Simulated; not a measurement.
**CH₃AlF₂Si: single points with varied inputs**

How do the results and run time of CH₃AlF₂Si respond when the settings are drawn wide?

Method: the settings change from run to run; program: unnamed code, Gaussian basis.

### 1 The relaxed structure

An earlier PBE0-D4 in a triple-zeta def2 set relaxation fixed the geometry.

SMILES `F[C@@H]1[AlH][Si@@H]1F`, 8 atoms, charge 0, spin multiplicity 1.

Atoms are counted from 1 here; the program's logs count them from 0.

Bond lengths: F1–C2 1.366 Å, C2–Al3 1.949 Å, C2–Si4 1.884 Å, C2–H6 1.135 Å, Al3–Si4 2.381 Å, Al3–H7 1.583 Å, Si4–F5 1.610 Å, Si4–H8 1.490 Å. Angles: F1–C2–Al3 143.0°, F1–C2–Si4 131.9°, F1–C2–H6 109.8°, Al3–C2–Si4 76.8°, Al3–C2–H6 87.8°, Si4–C2–H6 92.7°, C2–Al3–Si4 50.4°, C2–Al3–H7 145.2°, Si4–Al3–H7 162.3°, C2–Si4–Al3 52.8°, C2–Si4–F5 114.7°, C2–Si4–H8 121.0°, Al3–Si4–F5 110.5°, Al3–Si4–H8 142.9°, F5–Si4–H8 104.6°.

Coordinates:

```mol
CH3AlF2Si
  3D, bonds by distance, orders not assigned

  8  8  0  0  0  0  0  0  0  0999 V2000
   -0.4909    2.1274    0.2931 F   0  0
   -0.1112    0.8170    0.3511 C   0  0
    1.4474   -0.3526    0.3823 Al  0  0
   -0.6951   -0.7050   -0.5938 Si  0  0
   -0.6123   -0.5737   -2.1966 F   0  0
   -0.4078    0.3744    1.3531 H   0  0
    2.9979   -0.4443    0.6902 H   0  0
   -2.0360   -1.3005   -0.3353 H   0  0
  1  2  8  0
  2  3  8  0
  3  4  8  0
  4  5  8  0
  2  6  8  0
  3  7  8  0
  4  8  8  0
  2  4  8  0
M  END
```

### 2 SPW92/6-31G

Set apart from the defaults: a grid of angular degree 11.

The input, in.yaml:

```yaml
crystal:
  periodic: [false, false, false]
  atoms:
    - {symbol: F, position_ang: [-0.490881, 2.127448, 0.293131]}
    - {symbol: C, position_ang: [-0.111213, 0.817041, 0.351079]}
    - {symbol: Al, position_ang: [1.447433, -0.352639, 0.382256]}
    - {symbol: Si, position_ang: [-0.695078, -0.704959, -0.593816]}
    - {symbol: F, position_ang: [-0.612287, -0.573746, -2.196565]}
    - {symbol: H, position_ang: [-0.407758, 0.374397, 1.353066]}
    - {symbol: H, position_ang: [2.997900, -0.444272, 0.690200]}
    - {symbol: H, position_ang: [-2.036015, -1.300472, -0.335254]}
basis:
  gaussian: {orbitals: 6-31G, final_grid: {core_spheres: 5, valence_spheres: 4, degree: 11}}
hamiltonian: {xc: {name: SPW92}}
```

The run is started by

```console
$ dft run in.yaml --threads 2 --pin off --events-out ev --progress --plain --max-ram 4352MiB
```

Log:

```text
Functional definition: SPW92
  name "SPW92"
  cite "Dirac, Proc. Camb. Phil. Soc. 26, 376 (1930) doi:10.1017/S0305004100016108"
  cite "Slater, Phys. Rev. 81, 385 (1951) doi:10.1103/PhysRev.81.385"
  cite "Perdew & Wang, Phys. Rev. B 45, 13244 (1992) doi:10.1103/PhysRevB.45.13244"
  exchange = slater_x
  correlation = pw_c
651 factors; integrals over basis functions are off by at most 2.0e-4 eV
mean field evaluation 1: about -20878.4690 eV, gradient 5.0e1 eV
mean field evaluation 2: about -20846.5694 eV, gradient 1.2e2 eV
mean field evaluation 4: about -20883.9743 eV, gradient 1.2e1 eV
mean field evaluation 8: about -20884.2913 eV, gradient 3.9e-1 eV
mean field evaluation 16: about -20884.2918 eV, gradient 4.0e-5 eV
mean field -20884.29176178 eV, -767.4835663641 hartree, gradient 4.7e-5 eV, S^2 0.000000; 0 other end points of the search recorded, 0 dependent functions left out
reference -20884.29180366 eV, -767.4835679030 hartree; 27, 27 occupied and 32, 32 virtual orbitals, 651 factors
Total energy: -20884.29180366 eV, -767.4835679030 hartree
```

Run time: 0.7 s. Hardware: 2 threads of Arm Neoverse N1, shared host.

### 3 B2GP-PLYP/def2-SVPD

This run has a point charge of 2.00 e beside it.

in.yaml: that of step 2 with these lines changed.

```diff
@@ -12,3 +12,4 @@
 basis:
-  gaussian: {orbitals: 6-31G, final_grid: {core_spheres: 5, valence_spheres: 4, degree: 11}}
-hamiltonian: {xc: {name: SPW92}}
+  gaussian: {orbitals: def2-SVPD, point_charges: [{charge: 2.00, position_ang: [6.687, 0.131, 0.081]}]}
+hamiltonian: {xc: {name: B2GP-PLYP}}
+output: {forces: true}
```

Same command.

Log, cut to the lines that bear on the results:

```text
Functional definition: B2GP-PLYP
  name "B2GP-PLYP"
  cite "Karton, Tarnopolsky, Lamère, Schatz & Martin, J. Phys. Chem. A 112, 12868 (2008) doi:10.1021/jp801805p"
  cite "Becke, Phys. Rev. A 38, 3098 (1988) doi:10.1103/PhysRevA.38.3098"
  cite "Lee, Yang & Parr, Phys. Rev. B 37, 785 (1988) doi:10.1103/PhysRevB.37.785"
[...]
1324 factors; integrals over basis functions are off by at most 1.1e-3 eV
[...]
mean field -20961.27983599 eV, -770.3128259067 hartree, gradient 4.7e-6 eV, S^2 0.000000; 0 other end points of the search recorded, 0 dependent functions left out
13 core orbitals not correlated: weight in the atoms' cores, before any rotation towards them, 1.000 or more for the frozen orbitals, at most 0.000 for the correlated occupied ones
reference -20961.27998221 eV, -770.3128312805 hartree; 14, 14 occupied and 111, 111 virtual orbitals, 1324 factors
second order -21.88483322 eV of doubles, -0.00000000 eV of singles
[...]
Total energy: -20969.15852218 eV, -770.6023622838 hartree
Atom 0 at    -0.490881     2.127448     0.293131 Å, force     0.006741    -0.159271    -0.079656 eV/Å
Atom 1 at    -0.111213     0.817041     0.351079 Å, force     0.367858     0.491562     0.392617 eV/Å
Atom 2 at     1.447433    -0.352639     0.382256 Å, force    -0.633190    -0.101165     0.017145 eV/Å
Atom 3 at    -0.695078    -0.704959    -0.593816 Å, force    -0.843701    -0.453519     0.532516 eV/Å
Atom 4 at    -0.612287    -0.573746    -2.196565 Å, force     0.273837     0.086004    -1.013015 eV/Å
Atom 5 at    -0.407758     0.374397     1.353066 Å, force     0.004569     0.044007     0.069185 eV/Å
Atom 6 at     2.997900    -0.444272     0.690200 Å, force     0.965933     0.133685    -0.099615 eV/Å
Atom 7 at    -2.036015    -1.300472    -0.335254 Å, force     0.285267     0.014311     0.094175 eV/Å
Dipole moment:    -0.613263    -0.376870     0.293184 e Å
```

It took 22 s on 2 threads of Arm Neoverse N1, shared host; peak memory 0.5 GiB.

Largest force 1.096 eV/Å, dipole 3.73 D.

### 4 CAM-B3LYP/cc-pVTZ-DK

Options: coordinates scaled by 0.92.

The input, in.yaml:

```yaml
crystal:
  periodic: [false, false, false]
  atoms:
    - {symbol: F, position_ang: [-0.451611, 1.957253, 0.269680]}
    - {symbol: C, position_ang: [-0.102316, 0.751678, 0.322993]}
    - {symbol: Al, position_ang: [1.331638, -0.324428, 0.351676]}
    - {symbol: Si, position_ang: [-0.639472, -0.648562, -0.546311]}
    - {symbol: F, position_ang: [-0.563304, -0.527846, -2.020840]}
    - {symbol: H, position_ang: [-0.375137, 0.344445, 1.244821]}
    - {symbol: H, position_ang: [2.758068, -0.408730, 0.634984]}
    - {symbol: H, position_ang: [-1.873134, -1.196434, -0.308434]}
basis:
  gaussian: {orbitals: cc-pVTZ-DK}
hamiltonian: {xc: {name: CAM-B3LYP}}
output: {forces: true}
```

Launched as before.

Log, cut to the lines that bear on the results:

```text
Functional definition: CAM-B3LYP
  name "CAM-B3LYP"
  cite "Yanai, Tew & Handy, Chem. Phys. Lett. 393, 51 (2004) doi:10.1016/j.cplett.2004.06.011"
  cite "Iikura, Tsuneda, Yanai & Hirao, J. Chem. Phys. 115, 3540 (2001) doi:10.1063/1.1383587"
  cite "Becke, Phys. Rev. A 38, 3098 (1988) doi:10.1103/PhysRevA.38.3098"
  cite "Lee, Yang & Parr, Phys. Rev. B 37, 785 (1988) doi:10.1103/PhysRevB.37.785"
  cite "Vosko, Wilk & Nusair, Can. J. Phys. 58, 1200 (1980) doi:10.1139/p80-159"
[...]
  # Exact exchange under (alpha + beta erf(omega r))/r, Becke's under what is left of 1/r.
[...]
1206 factors; their error is unknown
291 factors; integrals over basis functions are off by at most 1.6e-5 eV
[...]
mean field -21026.92221027 eV, -772.7251386677 hartree, gradient 4.7e-5 eV, S^2 0.000000; 0 other end points of the search recorded, 0 dependent functions left out
[...]
reference -21026.92233612 eV, -772.7251432925 hartree; 27, 27 occupied and 173, 173 virtual orbitals, 1206 factors
Total energy: -21026.92233612 eV, -772.7251432925 hartree
Relativity: scalar
Atom 0 at    -0.451611     1.957253     0.269680 Å, force    -1.773292     6.308124    -0.412483 eV/Å
Atom 1 at    -0.102316     0.751678     0.322993 Å, force     1.075387    -0.030638    -0.528172 eV/Å
Atom 2 at     1.331638    -0.324428     0.351676 Å, force     2.138765    -1.552920     0.586507 eV/Å
Atom 3 at    -0.639472    -0.648562    -0.546311 Å, force    -0.791024    -2.774863     3.232002 eV/Å
Atom 4 at    -0.563304    -0.527846    -2.020840 Å, force     0.310160     0.543342    -6.705532 eV/Å
Atom 5 at    -0.375137     0.344445     1.244821 Å, force    -0.624864    -1.352249     2.828959 eV/Å
Atom 6 at     2.758068    -0.408730     0.634984 Å, force     2.062920    -0.085337     0.409939 eV/Å
Atom 7 at    -1.873134    -1.196434    -0.308434 Å, force    -2.398052    -1.055460     0.588780 eV/Å
Dipole moment:     0.183414    -0.147320     0.262304 e Å
```

Wall time 12 s (2 threads of Arm Neoverse N1, shared host); peak memory 0.56 GiB.

Largest force 6.735 eV/Å, dipole 1.69 D.

### 5 r2SCAN50/def2-mTZVPP

Set apart from the defaults: D3(BJ) with three-body dispersion.

The input, in.yaml:

```yaml
crystal:
  periodic: [false, false, false]
  atoms:
    - {symbol: F, position_ang: [-0.490881, 2.127448, 0.293131]}
    - {symbol: C, position_ang: [-0.111213, 0.817041, 0.351079]}
    - {symbol: Al, position_ang: [1.447433, -0.352639, 0.382256]}
    - {symbol: Si, position_ang: [-0.695078, -0.704959, -0.593816]}
    - {symbol: F, position_ang: [-0.612287, -0.573746, -2.196565]}
    - {symbol: H, position_ang: [-0.407758, 0.374397, 1.353066]}
    - {symbol: H, position_ang: [2.997900, -0.444272, 0.690200]}
    - {symbol: H, position_ang: [-2.036015, -1.300472, -0.335254]}
basis:
  gaussian: {orbitals: def2-mTZVPP}
hamiltonian: {xc: {name: r2SCAN50}, dispersion: d3bjatm}
output: {forces: true}
```

Launched as before.

Log, cut to the lines that bear on the results:

```text
Functional definition: r2SCAN50
  name "r2SCAN50"
  cite "Bursch, Neugebauer, Ehlert & Grimme, J. Chem. Phys. 156, 134105 (2022) doi:10.1063/5.0086040"
  cite "Furness, Kaplan, Ning, Perdew & Sun, J. Phys. Chem. Lett. 11, 8208 (2020) doi:10.1021/acs.jpclett.0c02405"
  cite "Furness, Kaplan, Ning, Perdew & Sun, J. Phys. Chem. Lett. 11, 9248 (2020) doi:10.1021/acs.jpclett.0c03077"
  parent r2scan
[...]
1179 factors; integrals over basis functions are off by at most 1.6e-3 eV
[...]
mean field -20989.90918781 eV, -771.3649351805 hartree, gradient 5.2e-5 eV, S^2 0.000000; 0 other end points of the search recorded, 0 dependent functions left out
[...]
reference -20989.90919623 eV, -771.3649354901 hartree; 27, 27 occupied and 104, 104 virtual orbitals, 1179 factors
Total energy: -20989.96735776 eV, -771.3670728869 hartree
Atom 0 at    -0.490881     2.127448     0.293131 Å, force     0.168208    -0.519378     0.007534 eV/Å
Atom 1 at    -0.111213     0.817041     0.351079 Å, force    -0.137324     0.006888     0.179497 eV/Å
Atom 2 at     1.447433    -0.352639     0.382256 Å, force     0.022948     0.106579    -0.066093 eV/Å
Atom 3 at    -0.695078    -0.704959    -0.593816 Å, force    -0.109196     0.142933    -0.243866 eV/Å
Atom 4 at    -0.612287    -0.573746    -2.196565 Å, force    -0.017162    -0.029867     0.429029 eV/Å
Atom 5 at    -0.407758     0.374397     1.353066 Å, force     0.009841     0.175651    -0.243964 eV/Å
Atom 6 at     2.997900    -0.444272     0.690200 Å, force    -0.210565     0.009754    -0.024774 eV/Å
Atom 7 at    -2.036015    -1.300472    -0.335254 Å, force     0.273250     0.107439    -0.037364 eV/Å
Dipole moment:     0.305462    -0.373605     0.402251 e Å
```

It took 11 s on 2 threads of Arm Neoverse N1, shared host.

Largest force 0.546 eV/Å, dipole 3.02 D.

### 6 CAM-B3LYP/x2c-TZVPPall

Set apart from the defaults: charge -1, multiplicity 2, a grid of angular degree 11, relativity set to scalar.

in.yaml: that of step 5 with these lines changed.

```diff
@@ -12,4 +12,6 @@
 basis:
-  gaussian: {orbitals: def2-mTZVPP}
-hamiltonian: {xc: {name: r2SCAN50}, dispersion: d3bjatm}
+  gaussian: {orbitals: x2c-TZVPPall, final_grid: {core_spheres: 5, valence_spheres: 4, degree: 11}}
+total_charge: -1
+magnetization: {spin_polarized: true, initial_magnetization: 1}
+hamiltonian: {xc: {name: CAM-B3LYP}, pseudopotentials: {relativity: scalar}}
 output: {forces: true}
```

Same command.

Log, cut to the lines that bear on the results:

```text
Functional definition: CAM-B3LYP
  name "CAM-B3LYP"
  cite "Yanai, Tew & Handy, Chem. Phys. Lett. 393, 51 (2004) doi:10.1016/j.cplett.2004.06.011"
  cite "Iikura, Tsuneda, Yanai & Hirao, J. Chem. Phys. 115, 3540 (2001) doi:10.1063/1.1383587"
  cite "Becke, Phys. Rev. A 38, 3098 (1988) doi:10.1103/PhysRevA.38.3098"
  cite "Lee, Yang & Parr, Phys. Rev. B 37, 785 (1988) doi:10.1103/PhysRevB.37.785"
  cite "Vosko, Wilk & Nusair, Can. J. Phys. 58, 1200 (1980) doi:10.1139/p80-159"
[...]
  # Exact exchange under (alpha + beta erf(omega r))/r, Becke's under what is left of 1/r.
[...]
1257 factors; their error is unknown
291 factors; integrals over basis functions are off by at most 1.9e-5 eV
[...]
mean field -21029.41863164 eV, -772.8168804607 hartree, gradient 2.1e-5 eV, S^2 0.758677; 2 other end points of the search recorded, 0 dependent functions left out
[...]
reference -21029.41879927 eV, -772.8168866213 hartree; 28, 27 occupied and 191, 192 virtual orbitals, 1257 factors
Total energy: -21029.41879927 eV, -772.8168866213 hartree
Relativity: scalar
Atom 0 at    -0.490881     2.127448     0.293131 Å, force    -0.338992     1.280030    -0.255588 eV/Å
Atom 1 at    -0.111213     0.817041     0.351079 Å, force    -0.698091    -1.650672     1.070378 eV/Å
Atom 2 at     1.447433    -0.352639     0.382256 Å, force     0.601774    -0.694061    -0.065679 eV/Å
Atom 3 at    -0.695078    -0.704959    -0.593816 Å, force     1.451528    -0.050977     0.660969 eV/Å
Atom 4 at    -0.612287    -0.573746    -2.196565 Å, force    -0.560349     0.132523    -0.822453 eV/Å
Atom 5 at    -0.407758     0.374397     1.353066 Å, force    -0.226903     0.899963    -0.332627 eV/Å
Atom 6 at     2.997900    -0.444272     0.690200 Å, force     0.044187     0.015206    -0.107429 eV/Å
Atom 7 at    -2.036015    -1.300472    -0.335254 Å, force    -0.273155     0.067988    -0.147571 eV/Å
Dipole moment:    -0.709036     0.159311    -0.147195 e Å
```

Wall time 24 s (2 threads of Arm Neoverse N1, shared host); peak memory 0.79 GiB.

Largest force 2.088 eV/Å, ⟨S²⟩ 0.759.

(Part 1 of 2 ends here.)
